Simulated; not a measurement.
**Ta4O: energy and stress against strain**

The task, for Ta4O: strain the cell along the Voigt pattern (1, 0, 0, 0, 0, 0).

Computed with an electronic-structure code (DFT PBEsol, scalar-relativistic, plane waves, PAW, unless a step's input says otherwise).

## (1) Starting point

It takes space group P4/mmm (No. 123, tetragonal). Conventional cell: a = 3.211 Å, b = 3.211 Å, c = 7.342 Å, α = 90.00°, β = 90.00°, γ = 90.00°. Ta (site symmetry 4/mmm) has 4 O at 2.27 Å in its first shell of neighbours. Ta (site symmetry 4mm) has 1 O at 2.08 Å in its first shell of neighbours. Ta (site symmetry 4/mmm) has 8 Ta at 2.77 Å in its first shell of neighbours. O (site symmetry 4/mmm) is surrounded by 6 Ta at 2.08 to 2.27 Å.

Structure file:

```xyz
5
Lattice="3.2109 0.0000 0.0000 0.0000 3.2109 0.0000 0.0000 0.0000 7.3420" Properties=species:S:1:pos:R:3 pbc="T T T"
Ta    0.0000    0.0000    3.6710
Ta    1.6055    1.6055    5.7472
Ta    1.6055    1.6055    1.5948
Ta    0.0000    0.0000    0.0000
O     1.6055    1.6055    3.6710
```

It goes back to an entry of the Materials Project, which need not be the stable form.

It is the result of an earlier relaxation at this level (volume 15.14 Å³/atom; gap on the mesh: none (metal)).

## (2) The reference cell

Reference values: F = -39787.4584 eV; pressure 0.09 GPa; largest force 0.008 eV/Å; gap on the mesh none (metal). It was computed beforehand with the settings of the runs below.

## (3) The scan: energy and stress against strain

The cell is strained by ε times the Voigt pattern (1, 0, 0, 0, 0, 0) (xx, yy, zz, yz, xz, xy; engineering shear), with fractional coordinates fixed (clamped ions). The stress on the pattern is the sum of the stress components weighted by it, tension positive.

## (4) At ε = -0.1500

input.yaml reads:

```yaml
crystal:
  lattice:
    - [2.7292973093, 0.0, 0.0]
    - [0.0, 3.2109380109, 0.0]
    - [0.0, 0.0, 7.3419833767]
  atoms:
    - { symbol: Ta, position: [0.0, 0.0, 0.5] }
    - { symbol: Ta, position: [0.5, 0.5, 0.7827832025] }
    - { symbol: Ta, position: [0.5, 0.5, 0.2172167975] }
    - { symbol: Ta, position: [0.0, 0.0, 0.0] }
    - { symbol: O, position: [0.5, 0.5, 0.5] }
basis:
  ecutwfc: 420
kpoints:
  mp_grid: { grid: [14, 14, 8] }
hamiltonian:
  xc: pbesol
scf:
  occupations: { method: gaussian, width: 0.15 }
output:
  forces: true
  stress: true
  eigenvalues: true
```

Run with:

```bash
> dft run input.yaml --threads 1 --pin off --max-ram 2560MiB --backend cpu --events-out ev --progress --plain --runs-dir out
```

The program printed, cut to the lines that bear on the results:

```text
Warning: RAYON_NUM_THREADS=1 ignored (pool sized by the plan → 1); use --threads N
[...]
Pseudopotentials: kind: paw
Pseudopotential: Ta, paw, valence charge 13, recommended cutoff 420 eV (normal), Ta.paw
Pseudopotential: O, paw, valence charge 6, recommended cutoff 420 eV (normal), O.paw
Functional definition: PBEsol
[...]
Crystal: 5 atoms, lattice volume = 64.342 Å³
Basis set: ecut = 420 eV, 1275 PW (Γ), exchange–correlation on 40×48×100 points (8 copies of the dense FFT grid, shifted against one another)
Bands: 35, of which v1, the nominal top of the filled ones, is band 29 counted from 1 (28 counted from 0)
Symmetry: 8 space group operations
Space group: Pmmm (ITA 47), of the structure as read, at distance tolerance 4.0e-5 Å
k-points: 320 of 1568
[...]
SCF iter   1: F=—  HF=-39785.272065 eV  |F-HF|=—  |Δ(HF+E_count)|=         —  Δρ=1.70e-2  dr2=1.81e-1  ethr=1.77e-3  ⟨swp⟩=4.8  Hψ=44175  notcnv=0
[...]
SCF iter   7: F=-39785.231907 eV  HF=-39785.231907 eV  |F-HF|=1.26e-8  |Δ(HF+E_count)|=   2.55e-8  Δρ=4.04e-6  dr2=1.69e-8  ethr=1.72e-10  ⟨swp⟩=7.7  Hψ=43494  notcnv=0
[...]
SCF converged after 7 iterations
Free energy (F): -39785.231907 eV
[...]
E sigma→0 (E₀):  -39785.215657 eV
Entropy (-TS):   -0.032501 eV (-6.500 meV/atom)
Fermi energy:    23.328970 eV
[...]
--- Forces (eV/Å), atoms counted from 1 ---
  atom   1  Ta     0.00000000     0.00000000     0.00000000
  atom   2  Ta     0.00000000    -0.00000000    -1.31229391
  atom   3  Ta     0.00000000     0.00000000     1.31229391
  atom   4  Ta     0.00000000    -0.00000000     0.00000000
  atom   5  O      0.00000000     0.00000000     0.00000000
[...]
--- Stress (GPa, compression-positive) ---
       69.580795      -0.000000       0.000000
       -0.000000      49.683692       0.000000
        0.000000       0.000000      44.733075
  P = ⅓ Tr σ = 54.6659 GPa (546.659 kbar)
--- Band table (eV; the first three rows and the last of 320) ---
[...]
```

It took 15 s on 1 thread of Intel Xeon 6975P-C (Granite Rapids), shared host; peak memory 0.75 GiB.

## (5) Point ε = 0.1125

Edit input.yaml of step 4 so:

```diff
@@ -2,3 +2,3 @@
   lattice:
-    - [2.7292973093, 0.0, 0.0]
+    - [3.5721685371, 0.0, 0.0]
     - [0.0, 3.2109380109, 0.0]
```

Run with:

```bash
> dft run input.yaml --threads 1 --pin off --max-ram 2560MiB --backend cpu --events-out ev --progress --plain --runs-dir out
```

The program printed, cut to the lines that bear on the results:

```text
[...]
SCF converged after 7 iterations
Free energy (F): -39786.760914 eV
[...]
E sigma→0 (E₀):  -39786.743456 eV
Entropy (-TS):   -0.034917 eV (-6.983 meV/atom)
Fermi energy:    17.152441 eV
[...]
--- Forces (eV/Å), atoms counted from 1 ---
  atom   1  Ta     0.00000000     0.00000000     0.00000000
  atom   2  Ta     0.00000000     0.00000000     0.17477201
  atom   3  Ta     0.00000000     0.00000000    -0.17477201
  atom   4  Ta     0.00000000     0.00000000     0.00000000
  atom   5  O      0.00000000     0.00000000     0.00000000
[...]
--- Stress (GPa, compression-positive) ---
      -21.989000       0.000000       0.000000
        0.000000     -15.947146       0.000000
        0.000000       0.000000     -15.384819
  P = ⅓ Tr σ = -17.7737 GPa (-177.737 kbar)
--- Band table (eV; the first three rows and the last of 320) ---
[...]
```

Wall time 20 s (1 thread of Intel Xeon 6975P-C (Granite Rapids), shared host); peak memory 0.87 GiB.

## (6) At ε = -0.0750

Edit input.yaml of step 5 so:

```diff
@@ -2,3 +2,3 @@
   lattice:
-    - [3.5721685371, 0.0, 0.0]
+    - [2.9701176601, 0.0, 0.0]
     - [0.0, 3.2109380109, 0.0]
```

Run with:

```bash
> dft run input.yaml --threads 1 --pin off --max-ram 2560MiB --backend cpu --events-out ev --progress --plain --runs-dir out
```

The program printed, cut to the lines that bear on the results:

```text
[...]
SCF converged after 7 iterations
Free energy (F): -39786.952136 eV
[...]
E sigma→0 (E₀):  -39786.937635 eV
Entropy (-TS):   -0.029002 eV (-5.800 meV/atom)
Fermi energy:    21.219031 eV
[...]
--- Forces (eV/Å), atoms counted from 1 ---
  atom   1  Ta    -0.00000000     0.00000000     0.00000000
  atom   2  Ta     0.00000000     0.00000000    -0.27204969
  atom   3  Ta     0.00000000     0.00000000     0.27204969
  atom   4  Ta    -0.00000000     0.00000000     0.00000000
  atom   5  O      0.00000000     0.00000000     0.00000000
[...]
--- Stress (GPa, compression-positive) ---
       30.432803       0.000000       0.000000
        0.000000      17.328154       0.000000
        0.000000       0.000000      16.149771
  P = ⅓ Tr σ = 21.3036 GPa (213.036 kbar)
--- Band table (eV; the first three rows and the last of 320) ---
[...]
```

Run time: 17 s. Hardware: 1 thread of Intel Xeon 6975P-C (Granite Rapids), shared host; peak memory 0.79 GiB.

## (7) At ε = 0.0375

Edit input.yaml of step 6 so:

```diff
@@ -2,3 +2,3 @@
   lattice:
-    - [2.9701176601, 0.0, 0.0]
+    - [3.3313481863, 0.0, 0.0]
     - [0.0, 3.2109380109, 0.0]
```

Run with:

```bash
> dft run input.yaml --threads 1 --pin off --max-ram 2560MiB --backend cpu --events-out ev --progress --plain --runs-dir out
```

The program printed, cut to the lines that bear on the results:

```text
Warning: RAYON_NUM_THREADS=1 ignored (pool sized by the plan → 1); use --threads N
[...]
[... 4 set-up lines as earlier in the session ...]
[...]
Crystal: 5 atoms, lattice volume = 78.535 Å³
Basis set: ecut = 420 eV, 1549 PW (Γ), exchange–correlation on 48×48×100 points (8 copies of the dense FFT grid, shifted against one another)
Bands: 35, of which v1, the nominal top of the filled ones, is band 29 counted from 1 (28 counted from 0)
[... 1 set-up line as earlier in the session ...]
Space group: Pmmm (ITA 47), of the structure as read, at distance tolerance 4.3e-5 Å
k-points: 320 of 1568
[...]
SCF iter   1: F=—  HF=-39787.433829 eV  |F-HF|=—  |Δ(HF+E_count)|=         —  Δρ=1.69e-2  dr2=5.96e-1  ethr=1.77e-3  ⟨swp⟩=4.3  Hψ=43482  notcnv=0
[...]
SCF iter   8: F=-39787.363322 eV  HF=-39787.363322 eV  |F-HF|=1.29e-8  |Δ(HF+E_count)|=   2.26e-8  Δρ=3.47e-6  dr2=1.61e-8  ethr=1.72e-10  ⟨swp⟩=8.5  Hψ=42153  notcnv=0
[...]
SCF converged after 8 iterations
Free energy (F): -39787.363322 eV
[...]
E sigma→0 (E₀):  -39787.349338 eV
Entropy (-TS):   -0.027968 eV (-5.594 meV/atom)
Fermi energy:    18.614494 eV
[...]
--- Forces (eV/Å), atoms counted from 1 ---
  atom   1  Ta    -0.00000000     0.00000000     0.00000000
  atom   2  Ta     0.00000000     0.00000000     0.09142810
  atom   3  Ta    -0.00000000    -0.00000000    -0.09142810
  atom   4  Ta    -0.00000000     0.00000000     0.00000000
  atom   5  O      0.00000000    -0.00000000     0.00000000
[...]
--- Stress (GPa, compression-positive) ---
      -10.306105      -0.000000      -0.000000
       -0.000000      -5.722914      -0.000000
       -0.000000      -0.000000      -5.830408
  P = ⅓ Tr σ = -7.2865 GPa (-72.865 kbar)
--- Band table (eV; the first three rows and the last of 320) ---
[...]
```

Wall time 21 s (1 thread of Intel Xeon 6975P-C (Granite Rapids), shared host); peak memory 0.85 GiB.

## (8) ε = 0.1500

Edit input.yaml of step 7 so:

```diff
@@ -2,3 +2,3 @@
   lattice:
-    - [3.3313481863, 0.0, 0.0]
+    - [3.6925787125, 0.0, 0.0]
     - [0.0, 3.2109380109, 0.0]
```

Run with:

```bash
> dft run input.yaml --threads 1 --pin off --max-ram 2560MiB --backend cpu --events-out ev --progress --plain --runs-dir out
```

The program printed, cut to the lines that bear on the results:

```text
[...]
SCF converged after 8 iterations
Free energy (F): -39786.336352 eV
[...]
E sigma→0 (E₀):  -39786.316833 eV
Entropy (-TS):   -0.039037 eV (-7.807 meV/atom)
Fermi energy:    16.504372 eV
[...]
--- Forces (eV/Å), atoms counted from 1 ---
  atom   1  Ta    -0.00000000    -0.00000000     0.00000000
  atom   2  Ta    -0.00000000     0.00000000     0.13747355
  atom   3  Ta     0.00000000    -0.00000000    -0.13747355
  atom   4  Ta    -0.00000000     0.00000000     0.00000000
  atom   5  O      0.00000000     0.00000000     0.00000000
[...]
--- Stress (GPa, compression-positive) ---
      -25.816272       0.000000       0.000000
        0.000000     -19.693957       0.000000
        0.000000       0.000000     -19.021800
  P = ⅓ Tr σ = -21.5107 GPa (-215.107 kbar)
--- Band table (eV; the first three rows and the last of 320) ---
[...]
```

Run time: 23 s. Hardware: 1 thread of Intel Xeon 6975P-C (Granite Rapids), shared host; peak memory 0.9 GiB.

## (9) Point ε = -0.1125

Edit input.yaml of step 8 so:

```diff
@@ -2,3 +2,3 @@
   lattice:
-    - [3.6925787125, 0.0, 0.0]
+    - [2.8497074847, 0.0, 0.0]
     - [0.0, 3.2109380109, 0.0]
@@ -23 +23,5 @@
   eigenvalues: true
+  write_density: true
+  write_potential: true
+  elf: true
+  volumetric_format: npy
```

Run with:

```bash
> dft run input.yaml --threads 1 --pin off --max-ram 2560MiB --backend cpu --events-out ev --progress --plain --runs-dir out
```

The program printed, cut to the lines that bear on the results:

```text
Warning: RAYON_NUM_THREADS=1 ignored (pool sized by the plan → 1); use --threads N
[...]
[... 4 set-up lines as earlier in the session ...]
[...]
Crystal: 5 atoms, lattice volume = 67.181 Å³
Basis set: ecut = 420 eV, 1311 PW (Γ), exchange–correlation on 40×48×100 points (8 copies of the dense FFT grid, shifted against one another)
Bands: 35, of which v1, the nominal top of the filled ones, is band 29 counted from 1 (28 counted from 0)
[... 1 set-up line as earlier in the session ...]
Space group: Pmmm (ITA 47), of the structure as read, at distance tolerance 4.1e-5 Å
k-points: 320 of 1568
[...]
SCF iter   1: F=—  HF=-39786.313138 eV  |F-HF|=—  |Δ(HF+E_count)|=         —  Δρ=1.74e-2  dr2=3.32e-1  ethr=1.77e-3  ⟨swp⟩=4.7  Hψ=43874  notcnv=0
[...]
SCF iter   7: F=-39786.261831 eV  HF=-39786.261831 eV  |F-HF|=2.63e-8  |Δ(HF+E_count)|=   1.03e-7  Δρ=8.33e-6  dr2=4.60e-8  ethr=1.72e-10  ⟨swp⟩=13.2  Hψ=79837  notcnv=0
[...]
SCF converged after 7 iterations
Free energy (F): -39786.261831 eV
[...]
E sigma→0 (E₀):  -39786.245985 eV
Entropy (-TS):   -0.031692 eV (-6.338 meV/atom)
Fermi energy:    22.218556 eV
[...]
--- Forces (eV/Å), atoms counted from 1 ---
  atom   1  Ta    -0.00000000     0.00000000     0.00000000
  atom   2  Ta     0.00000000     0.00000000    -0.63575417
  atom   3  Ta     0.00000000     0.00000000     0.63575417
  atom   4  Ta    -0.00000000     0.00000000     0.00000000
  atom   5  O      0.00000000     0.00000000     0.00000000
[...]
--- Stress (GPa, compression-positive) ---
       47.790598       0.000000       0.000000
        0.000000      32.355273       0.000000
        0.000000       0.000000      28.415973
  P = ⅓ Tr σ = 36.1873 GPa (361.873 kbar)
--- Band table (eV; the first three rows and the last of 320) ---
[...]
```

Run time: 22 s. Hardware: 1 thread of Intel Xeon 6975P-C (Granite Rapids), shared host; peak memory 0.77 GiB.

Density in a lattice plane of the grid's cell (edges 2.85 and 7.34 Å, at 0.500 of the third edge), which holds Ta and O.

Ten even steps from ' ' (0.19 e/Å³) to '@' (7.13 e/Å³):
```
                    
        ......      
      ::==++==::    
    ..==**++**==..  
    ..==**++**==..  
      ..--==--..    
                    
        ......      
      ..==**==..    
      ::##@@##::    
      ..==**==..    
        ......      
                    
      ..--==--..    
    ..==**++**==..  
    ..==**++**==..  
      ::==++==::    
        ......      
                    
                    
```
Columns run along the first of these edges and rows up along the second, over one cell in 10 and 20 even steps from the bottom left corner. Atoms in the plane (fractional): Ta at (0.50, 0.78), Ta at (0.50, 0.22), O at (0.50, 0.50).

ELF in the same plane.

Ten even steps from ' ' (0.09) to '@' (0.79):
```
++++++--::..::--++++
**++::::--==--::::++
++--::**%%%%%%**::--
--::==%%==..==%%==::
--..==%%**::**%%==..
==::..++%%%%%%++..::
==::      ..      ::
::..::==##%%##==::..
  ..++@@@@%%@@@@++..
  ..##@@##--##@@##..
  ..++@@@@%%@@@@++..
::..::==##%%##==::..
==::      ..      ::
==::..++%%%%%%++..::
--..==%%**::**%%==..
--::==%%==..==%%==::
++--::**%%%%%%**::--
**++::::--==--::::++
++++++--::..::--++++
====******++******==
```
Columns run along the first of these edges and rows up along the second, over one cell in 10 and 20 even steps from the bottom left corner. Atoms in the plane (fractional): Ta at (0.50, 0.78), Ta at (0.50, 0.22), O at (0.50, 0.50).

Both are smooth fields of the valence electrons: close to the nuclei they are not physical.

The highest ELF values outside the cores: 0.81 in the shell around O, 0.6 Å from O; 0.62 between the atoms, 1.7 Å from Ta; 0.54 on the Ta–Ta line, 1.7 Å from Ta.

## (10) Point ε = 0.0750

Edit input.yaml of step 9 so:

```diff
@@ -2,3 +2,3 @@
   lattice:
-    - [2.8497074847, 0.0, 0.0]
+    - [3.4517583617, 0.0, 0.0]
     - [0.0, 3.2109380109, 0.0]
```

Run with:

```bash
> dft run input.yaml --threads 1 --pin off --max-ram 2560MiB --backend cpu --events-out ev --progress --plain --runs-dir out
```

The program printed, cut to the lines that bear on the results:

```text
Warning: RAYON_NUM_THREADS=1 ignored (pool sized by the plan → 1); use --threads N
[...]
[... 4 set-up lines as earlier in the session ...]
[...]
Crystal: 5 atoms, lattice volume = 81.374 Å³
Basis set: ecut = 420 eV, 1593 PW (Γ), exchange–correlation on 48×48×100 points (8 copies of the dense FFT grid, shifted against one another)
Bands: 35, of which v1, the nominal top of the filled ones, is band 29 counted from 1 (28 counted from 0)
[... 2 set-up lines as earlier in the session ...]
k-points: 320 of 1568
[...]
SCF iter   1: F=—  HF=-39787.181469 eV  |F-HF|=—  |Δ(HF+E_count)|=         —  Δρ=1.66e-2  dr2=6.39e-1  ethr=1.77e-3  ⟨swp⟩=4.3  Hψ=43568  notcnv=0
[...]
SCF iter   7: F=-39787.112001 eV  HF=-39787.112001 eV  |F-HF|=1.76e-8  |Δ(HF+E_count)|=   1.45e-7  Δρ=5.87e-6  dr2=3.13e-8  ethr=1.72e-10  ⟨swp⟩=13.6  Hψ=81406  notcnv=0
[...]
SCF converged after 7 iterations
Free energy (F): -39787.112001 eV
[...]
E sigma→0 (E₀):  -39787.096304 eV
Entropy (-TS):   -0.031393 eV (-6.279 meV/atom)
Fermi energy:    17.856054 eV
[...]
--- Forces (eV/Å), atoms counted from 1 ---
  atom   1  Ta    -0.00000000     0.00000000     0.00000000
  atom   2  Ta     0.00000000     0.00000000     0.16613110
  atom   3  Ta    -0.00000000    -0.00000000    -0.16613110
  atom   4  Ta    -0.00000000     0.00000000     0.00000000
  atom   5  O      0.00000000    -0.00000000     0.00000000
[...]
--- Stress (GPa, compression-positive) ---
      -17.450553       0.000000      -0.000000
        0.000000     -10.922888      -0.000000
       -0.000000      -0.000000     -10.950467
  P = ⅓ Tr σ = -13.1080 GPa (-131.080 kbar)
--- Band table (eV; the first three rows and the last of 320) ---
[...]
```

Run time: 26 s. Hardware: 1 thread of Intel Xeon 6975P-C (Granite Rapids), shared host; peak memory 0.86 GiB.

Density in a lattice plane of the grid's cell (edges 3.45 and 7.34 Å, at 0.500 of the third edge), which holds Ta and O.

Ten even steps from ' ' (0.17 e/Å³) to '@' (7.26 e/Å³):
```
                        
          ......        
        ::==++==::      
      ..==++++++==..    
      ..==++++++==..    
        ..--==--..      
                        
          ......        
        ..==**==..      
        ::##@@##::      
        ..==**==..      
          ......        
                        
        ..--==--..      
      ..==++++++==..    
      ..==++++++==..    
        ::==++==::      
          ......        
                        
                        
```
Columns run along the first of these edges and rows up along the second, over one cell in 12 and 20 even steps from the bottom left corner. Atoms in the plane (fractional): Ta at (0.50, 0.78), Ta at (0.50, 0.22), O at (0.50, 0.50).

ELF in the same plane.

Values, 12 rows by 6 columns:
```
0.52 0.51 0.21 0.20 0.21 0.51
0.57 0.21 0.69 0.53 0.69 0.21
0.42 0.13 0.73 0.25 0.73 0.13
0.44 0.21 0.21 0.38 0.21 0.21
0.33 0.20 0.60 0.79 0.60 0.20
0.25 0.21 0.80 0.33 0.80 0.21
0.33 0.20 0.60 0.79 0.60 0.20
0.44 0.21 0.21 0.38 0.21 0.21
0.42 0.13 0.73 0.25 0.73 0.13
0.57 0.21 0.69 0.53 0.69 0.21
0.52 0.51 0.21 0.20 0.21 0.51
0.33 0.53 0.58 0.42 0.58 0.53
```
Columns run along the first of these edges and rows up along the second, over one cell in 6 and 12 even steps from the bottom left corner. Atoms in the plane (fractional): Ta at (0.50, 0.78), Ta at (0.50, 0.22), O at (0.50, 0.50).

Both are smooth fields of the valence electrons: close to the nuclei they are not physical.

Outside the cores ELF peaks at 0.82 in the shell around O, 0.5 Å from O; 0.61 between the atoms, 1.8 Å from Ta.

## (11) All points together

The scan, with free energies counted from the undisturbed cell:

```csv
ε,ΔE (meV/atom),stress on the pattern (GPa),pressure (GPa)
-0.1500,445.3,-69.58,54.7
-0.1125,239.3,-47.79,36.2
-0.0750,101.3,-30.43,21.3
0.0000,0.0,-0.06,0.1
0.0375,19.0,10.31,-7.3
0.0750,69.3,17.45,-13.1
0.1125,139.5,21.99,-17.8
0.1500,224.4,25.82,-21.5
```

## (12) Outcome

```
                                                              quantity    value
slope of the stress at ε = 0, from the points at -0.0750, 0 and 0.0375  319 GPa
```

**Reading.** From the stress slope, C11 is about 319 GPa with the ions clamped; letting the atoms relax could not make it stiffer. The step is wide, so higher orders mix in. No sampled point lies below the undisturbed cell. Compression costs more than tension: 445.3 against 224.4 meV/atom at the ends. Spin-orbit coupling is left out for Ta.
